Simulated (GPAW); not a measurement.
# MnGe2 (I4/mcm) in GPAW: further runs

Aim: see how the results for MnGe2 move with the level of theory and the settings. Levels: PBEsol, LDA. Tasks: band structure.

All numbers are computed with GPAW 26.7.0; they aren't measurements. Logs are shortened: lines on timing, memory, paths and dates and some standing lists are left out, and cuts for length are marked. The log counts tension as positive stress, the text compression.

## Step 1: The crystal as given

Symmetry: I4/mcm, No. 140, tetragonal system. The conventional cell has a = 5.995 Å, b = 5.995 Å, c = 5.001 Å, α = 90.00°, β = 90.00°, γ = 90.00°. Ge (site symmetry m2m) is surrounded by 4 Mn at 2.58 Å and 3 Ge at 2.69 to 2.94 Å. Mn (site symmetry 422) has 2 Mn at 2.50 Å and 8 Ge at 2.58 Å as nearest neighbours.

The cell comes from a database or a generator and needn't be the stable form of this composition.

## Step 2: Band structure, PBEsol, collinear spin, ferromagnetic start

The input, run.py:

```python
from ase import Atoms
from ase.dft.bandgap import bandgap
from ase.io import write
from ase.units import GPa
from gpaw import GPAW, PW, setup_paths

setup_paths.insert(0, '.')

atoms = Atoms(['Ge', 'Ge', 'Ge', 'Ge', 'Mn', 'Mn'],
              cell=[[-2.99733483, 2.99733483, 2.50025332],
                    [2.99733483, -2.99733483, 2.50025332],
                    [2.99733483, 2.99733483, -2.50025332]],
              scaled_positions=[[0.341449185, 0.841449185, 0.18289837],
                                [0.841449185, 0.658550815, 0.5],
                                [0.158550815, 0.341449185, 0.5],
                                [0.658550815, 0.158550815, 0.81710163],
                                [0.25, 0.25, 0.0],
                                [0.75, 0.75, 0.0]],
              pbc=True)
atoms.set_initial_magnetic_moments([0.0, 0.0, 0.0, 0.0, 4.0, 4.0])

calc = GPAW(mode=PW(600),
            xc='PBEsol',
            kpts={'size': (5, 5, 5), 'gamma': True},
            occupations={'name': 'fermi-dirac', 'width': 0.05},
            nbands=42,
            convergence={'density': 1e-05, 'energy': 1e-05},
            maxiter=150,
            txt='gpaw.txt')
atoms.calc = calc
energy = atoms.get_potential_energy()
forces = atoms.get_forces()
stress = atoms.get_stress()
calc.write('gs.gpw')
write('result.traj', atoms)
print(f'Energy: {energy:.6f} eV')
print('Forces (eV/A):')
print(forces.round(4))
print('Stress (GPa):', (stress / GPa).round(3))
print('Moments:', calc.get_magnetic_moments().round(3))
print('Fermi level:', round(calc.get_fermi_level(), 4), 'eV')
print(f'Gap: {bandgap(calc)[0]:.4f} eV, direct: {bandgap(calc, direct=True)[0]:.4f} eV')

path = atoms.cell.bandpath('GXMGZPNZ1M,XP', npoints=100, eps=1e-4)
bs_calc = calc.fixed_density(kpts=path, symmetry='off', nbands=62,
                             convergence={'bands': 'CBM+6.0', 'eigenstates': 1e-6}, txt='bands.txt')
bs = bs_calc.band_structure()
bs.write('bs.json')
print(f'Gap on the path: {bandgap(bs_calc)[0]:.4f} eV')
```

Potentials or basis: PAW data sets generated in the run's folder for this functional, pw.

On the command line:

```
> gpaw-setup -f PBEsol Ge Mn
> OMP_NUM_THREADS=1 python run.py
```

gpaw.txt:

```text
__  _  _
 | _ |_)|_||  |
 |__||  | ||/\| - 26.7.0

Input parameters:
  mode=PW(ecut=600.0),
  convergence={'density': 1e-05, 'energy': 1e-05},
  kpts=MonkhorstPack(size=(5, 5, 5), gamma=True),
  maxiter=150,
  nbands=42,
  occupations=Occupations(name='fermi-dirac', width=0.05),
  xc=XC(name='PBEsol')

Diagonalizing LCAO Hamiltonian
Converting LCAO to pw mode

        Mn Ge

            Ge
        Mn  Ge
             Ge

Atoms  # Å, Bohr magnetons
|   | symbol |        x |         y |         z |    initial magnetic moments |
|---|--------|----------|-----------|-----------|-----------------------------|
| 0 |     Ge | 2.046875 | -0.950460 |  2.500253 | ( 0.0000,  0.0000,  0.0000) |
| 1 |     Ge | 0.950460 |  2.046875 |  2.500253 | ( 0.0000,  0.0000,  0.0000) |
| 2 |     Ge | 2.046875 |  0.950460 |  0.000000 | ( 0.0000,  0.0000,  0.0000) |
| 3 |     Ge | 0.950460 |  3.947795 | -0.000000 | ( 0.0000,  0.0000,  0.0000) |
| 4 |     Mn | 0.000000 |  0.000000 |  1.250127 | ( 0.0000,  0.0000,  4.0000) |
| 5 |     Mn | 0.000000 |  0.000000 |  3.750380 | ( 0.0000,  0.0000,  4.0000) |

Unit cell  # Å
| periodic |         x |         y |         z |  lengths |     angles |
|----------|-----------|-----------|-----------|----------|------------|
|      yes | -2.997335 |  2.997335 |  2.500253 | 4.921311 | 104.958003 |
|      yes |  2.997335 | -2.997335 |  2.500253 | 4.921311 | 104.958003 |
|      yes |  2.997335 |  2.997335 | -2.500253 | 4.921311 | 118.932445 |

Number of symmetries: 8
Symmetry operations  # r_c * U_cc + t_c -> r_c
|   | kind |            matrix            |
|---|------|------------------------------|
| 0 |  C4  |  1, 1, 1,  0, 0,-1, -1, 0, 0 |
| 1 |  E   |  1, 0, 0,  0, 1, 0,  0, 0, 1 |
| 2 |  C2  |  0, 1, 0,  1, 0, 0, -1,-1,-1 |
| 3 |  S4  |  0, 0, 1, -1,-1,-1,  0, 1, 0 |
| 4 |  C4  |  0, 0,-1,  1, 1, 1,  0,-1, 0 |
| 5 |  σ   |  0,-1, 0, -1, 0, 0,  1, 1, 1 |
| 6 |  i   | -1, 0, 0,  0,-1, 0,  0, 0,-1 |
| 7 |  S4  | -1,-1,-1,  0, 0, 1,  1, 0, 0 |

BZ-sampling:
  Number of BZ points: 125
  Number of IBZ points: 21

  Monkhorst-Pack size: [5, 5, 5]
  Monkhorst-Pack shift: [0, 0, 0]

K-points  # in reciprocal-cell coordinates
|     |                                coordinates |     weight |
|-----|--------------------------------------------|------------|
|   0 | (  0.00000000,   0.00000000,   0.00000000) | 0.00800000 |
|   1 | (  0.20000000,  -0.20000000,   0.00000000) | 0.03200000 |
|   2 | (  0.20000000,  -0.20000000,   0.20000000) | 0.03200000 |
|   3 | (  0.20000000,   0.00000000,   0.00000000) | 0.06400000 |
|   4 | (  0.20000000,   0.20000000,  -0.20000000) | 0.01600000 |
|   5 | (  0.40000000,  -0.40000000,  -0.20000000) | 0.03200000 |
|   6 | (  0.40000000,  -0.40000000,   0.00000000) | 0.03200000 |
|   7 | (  0.40000000,  -0.40000000,   0.20000000) | 0.03200000 |
|   8 | (  0.40000000,  -0.40000000,   0.40000000) | 0.03200000 |
|   9 | (  0.40000000,  -0.20000000,  -0.20000000) | 0.06400000 |
| ... |                                            |            |
|  20 | (  0.40000000,   0.40000000,   0.40000000) | 0.06400000 |

Plane wave coefficients: 3012
Cutoff: 600.0 eV

Spin-components: 2 (collinear spins)
Bands:           42
Projectors:      32
Spin-degeneracy: 1
Datatype:        complex128

Parallelization:
  kpt:    1
  domain: 1
  band:   1

Density:
  Valence electrons: 46.0
  Components: 2
  Grid points: [28 28 28]
  Charge: 0.0  # |e|

Potential:
  Grid points: [28 28 28]

species:
  Ge:
    name:    Germanium
    Z:       32.0
    valence: 4
    core:    28
    charge:  0.0  # [|e|]
    compensation charges:
      type: gauss
      rc: 0.32  # [Å]
      lmax: 2
    cutoffs:
      filter: 1.77  # [Å]
      core: 3.42  # [Å]
    projectors
    | kind |    occ | energy [eV] | rcut [Å] |
    |------|--------|-------------|----------|
    |   4s |  2.000 |     -11.738 |    1.005 |
    |   4p |  2.000 |      -3.898 |    1.005 |
    |    s |        |      15.473 |    1.005 |
    |    p |        |      23.314 |    1.005 |
    |    d |        |       0.000 |    1.005 |

    Using partial waves for Ge as LCAO basis

  Mn:
    name:    Manganese
    Z:       25.0
    valence: 15
    core:    10
    charge:  0.0  # [|e|]
    compensation charges:
      type: gauss
      rc: 0.38  # [Å]
      lmax: 2
    cutoffs:
      filter: 2.14  # [Å]
      core: 0.86  # [Å]
    projectors
    | kind |    occ | energy [eV] | rcut [Å] |
    |------|--------|-------------|----------|
    |   3s |  2.000 |     -85.624 |    1.275 |
    |   4s |  2.000 |      -5.124 |    1.275 |
    |   3p |  6.000 |     -54.486 |    1.281 |
    |   4p |  0.000 |      -1.348 |    1.281 |
    |   3d |  5.000 |      -6.794 |    1.138 |
    |    d |        |      20.417 |    1.138 |

    Using partial waves for Mn as LCAO basis

Reference energy: -291189.665111  # eV

eigensolver:
  PPCG
  Converge bands: occupied
  niter=2

density mixing:
  MSR1-Mixer
  Pratt-step length: 0.05
  Maximum mixing coefficient: 0.75
  Old densities: 10
  SVD Regularization: 0.005
  Good broyden scale: 1.0
  Trust region scale: 1.0
  Backstep threshold: 4.0
  History deletion threshold: 6.0
  Fourier metric: weight=20.0, sigma=0.015

occupation numbers:
  Fermi-Dirac:
    width: 0.0500  # eV

poisson solver:
  ecut: 4800.0  # eV

xc functional:
  name: PBEsol with 2 nearest neighbor stencil

convergence criteria:
- Maximum integral of absolute [dens]ity change: 1e-05 electrons / valence electron
- Maximum [total energy] change in last 3 cyles: 1e-05 eV / valence electron
- Maximum integral of absolute [eigenst]ate change: 4e-08 eV^2 / valence electron
maximum number of iterations: 150

SCF iterations
|iter     | |      energy | eigst |  dens |  magmom |
|---------|-|-------------|-------|-------|---------|
|iter:   1| |  -42.006640 | +0.23 |       |  +8.0159|
|iter:   2| |  -41.061905 | -1.82 | -0.78 |  +7.8506|
|iter:   3| |  -40.585594 | -1.77 | -0.86 |  +7.0188|
|iter:   4| |  -40.916089 | -2.36 | -1.07 |  +5.4847|
|iter:   5| |  -41.128779 | -2.37 | -1.35 |  +3.9699|
|iter:   6| |  -41.154320 | -3.20 | -1.76 |  +3.4841|
|iter:   7| |  -41.164553 | -3.65 | -2.06 |  +3.2345|
|iter:   8| |  -41.166816 | -3.90 | -2.29 |  +3.0802|
|iter:   9| |  -41.167090 | -5.40 | -3.07 |  +3.1093|
|iter:  10| |  -41.167121c| -6.20 | -3.49 |  +3.1165|
|iter:  11| |  -41.167129c| -7.29 | -4.02 |  +3.1199|
|iter:  12| |  -41.167131c| -7.48c| -4.60 |  +3.1197|
|iter:  13| |  -41.167132c| -8.06c| -5.09c|  +3.1193|

Converged in 13 steps
Energy contributions relative to reference atoms: (reference = -291189.665111)

Energy contributions:
  Kinetic:          31.094227
  Coulomb:         -25.213898
  Zero:              0.405670
  External:          0.000000
  Xc:              -47.434804
  Entropy:          -0.036656
  Spinorbit:         0.000000
  ----------------------------
  Free energy:     -41.185460
  Extrapolated:    -41.167132

dipole moment: (-13.536464, -13.536464, 11.292184)  # |e|*Ang

Total magnetic moment: (0.000000, 0.000000, 3.119317)

Local magnetic moments
|        x |        y |         z |
|----------|----------|-----------|
| 0.000000 | 0.000000 | -0.047228 |  # Ge   0
| 0.000000 | 0.000000 | -0.047228 |  # Ge   1
| 0.000000 | 0.000000 | -0.047228 |  # Ge   2
| 0.000000 | 0.000000 | -0.047228 |  # Ge   3
| 0.000000 | 0.000000 |  1.726092 |  # Mn   4
| 0.000000 | 0.000000 |  1.726092 |  # Mn   5

Fermi level: 9.150
Eigenvalues  # (at kpt = [0.000, 0.000, 0.000])
| band index |      eig [eV] | occ [0-1] |      eig [eV] | occ [0-1] |
|------------|---------------|-----------|---------------|-----------|
|          0 |       -70.272 |     1.000 |       -68.370 |     1.000 |
|        ... |               |           |               |           |
|         16 |         6.238 |     1.000 |         6.668 |     1.000 |
|         17 |         6.784 |     1.000 |         6.960 |     1.000 |
|         18 |         6.975 |     1.000 |         6.960 |     1.000 |
|         19 |         6.975 |     1.000 |         7.601 |     1.000 |
|         20 |         7.546 |     1.000 |         7.835 |     1.000 |
|         21 |         7.552 |     1.000 |         8.155 |     1.000 |
[... 8 lines left out ...]
|         30 |        14.151 |     0.000 |        14.536 |     0.000 |
|         31 |        14.504 |     0.000 |        14.536 |     0.000 |
|        ... |               |           |               |           |
|         41 |        24.223 |     0.000 |        24.149 |     0.000 |

No gap
No difference between direct/indirect transitions

Forces  # eV/Ang
|        x |        y |        z |
|----------|----------|----------|
|  0.05180 |  0.05180 |  0.00000 |  # Ge   0
| -0.05180 |  0.05180 | -0.00000 |  # Ge   1
|  0.05180 | -0.05180 |  0.00000 |  # Ge   2
| -0.05180 | -0.05180 |  0.00000 |  # Ge   3
|  0.00000 |  0.00000 | -0.00000 |  # Mn   4
|  0.00000 |  0.00000 |  0.00000 |  # Mn   5

Stress tensor  # eV/Ang^3
|        x |        y |        z |
|----------|----------|----------|
| 0.046323 | 0.000000 | 0.000000 |
| 0.000000 | 0.046323 | 0.000000 |
| 0.000000 | 0.000000 | 0.032584 |

# Writing to gs.gpw (mode='')
```

Run time: 7.6 min. Hardware: 1 thread of Arm Neoverse V2, shared host; peak memory 1 GiB.

What came out:

- Free energy: -41.1855 eV
- Pressure: -6.7 GPa
- Largest force: 0.073 eV/Å
- Band gap along the path: none (metal or under the smearing width)
- Net moment: 3.12 μB per cell
- Site moments: Ge -0.05; Mn +1.73 μB

Forces in eV/Å, atoms in the order of the input:
```
Ge   0.052  0.052  0.000
Ge  -0.052  0.052  0.000
Ge   0.052 -0.052  0.000
Ge  -0.052 -0.052  0.000
Mn   0.000  0.000  0.000
Mn   0.000  0.000  0.000
```

Stress tensor (GPa, compression positive):
```
-7.42  0.00  0.00
 0.00 -7.42  0.00
 0.00  0.00 -5.22
```

Levels at the corners of the path, in eV from the Fermi level:
Spin up:
| point | band 22 | band 23 | band 24 | band 25 | band 26 | band 27 |
| --- | --- | --- | --- | --- | --- | --- |
| Γ | -1.60 | -1.04 | -0.64 | -0.28 | -0.28 | 0.71 |
| X | -1.37 | -0.97 | -0.40 | -0.28 | 1.22 | 1.66 |
| M | -0.39 | -0.39 | 0.01 | 1.32 | 1.68 | 2.98 |
| Γ | -1.60 | -1.04 | -0.64 | -0.28 | -0.28 | 0.71 |
| Z | -0.49 | -0.49 | 0.32 | 1.11 | 1.30 | 1.74 |
| P | -1.39 | -0.72 | -0.72 | 1.23 | 1.23 | 1.79 |
| N | -1.08 | -0.57 | -0.57 | 0.69 | 0.69 | 2.14 |
| Z1 | -0.49 | -0.49 | 0.32 | 1.11 | 1.30 | 1.74 |
| M | -0.39 | -0.39 | 0.01 | 1.32 | 1.68 | 2.98 |
| X | -1.37 | -0.97 | -0.40 | -0.28 | 1.22 | 1.66 |
| P | -1.39 | -0.72 | -0.72 | 1.23 | 1.23 | 1.79 |
Spin down:
| point | band 20 | band 21 | band 22 | band 23 | band 24 | band 25 |
| --- | --- | --- | --- | --- | --- | --- |
| Γ | -1.55 | -1.32 | -0.99 | 0.36 | 0.50 | 1.67 |
| X | -1.10 | -0.47 | -0.26 | 0.44 | 1.47 | 1.67 |
| M | -0.31 | 0.39 | 0.71 | 1.46 | 1.46 | 1.71 |
| Γ | -1.55 | -1.32 | -0.99 | 0.36 | 0.50 | 1.67 |
| Z | 0.31 | 0.32 | 0.92 | 1.24 | 1.30 | 1.30 |
| P | -1.33 | -0.19 | -0.19 | 0.15 | 0.15 | 2.26 |
| N | -0.86 | 0.17 | 0.17 | 0.92 | 0.92 | 1.52 |
| Z1 | 0.31 | 0.32 | 0.92 | 1.24 | 1.30 | 1.30 |
| M | -0.31 | 0.39 | 0.71 | 1.46 | 1.46 | 1.71 |
| X | -1.10 | -0.47 | -0.26 | 0.44 | 1.47 | 1.67 |
| P | -1.33 | -0.19 | -0.19 | 0.15 | 0.15 | 2.26 |

(Part 1 of 2 ends here.)
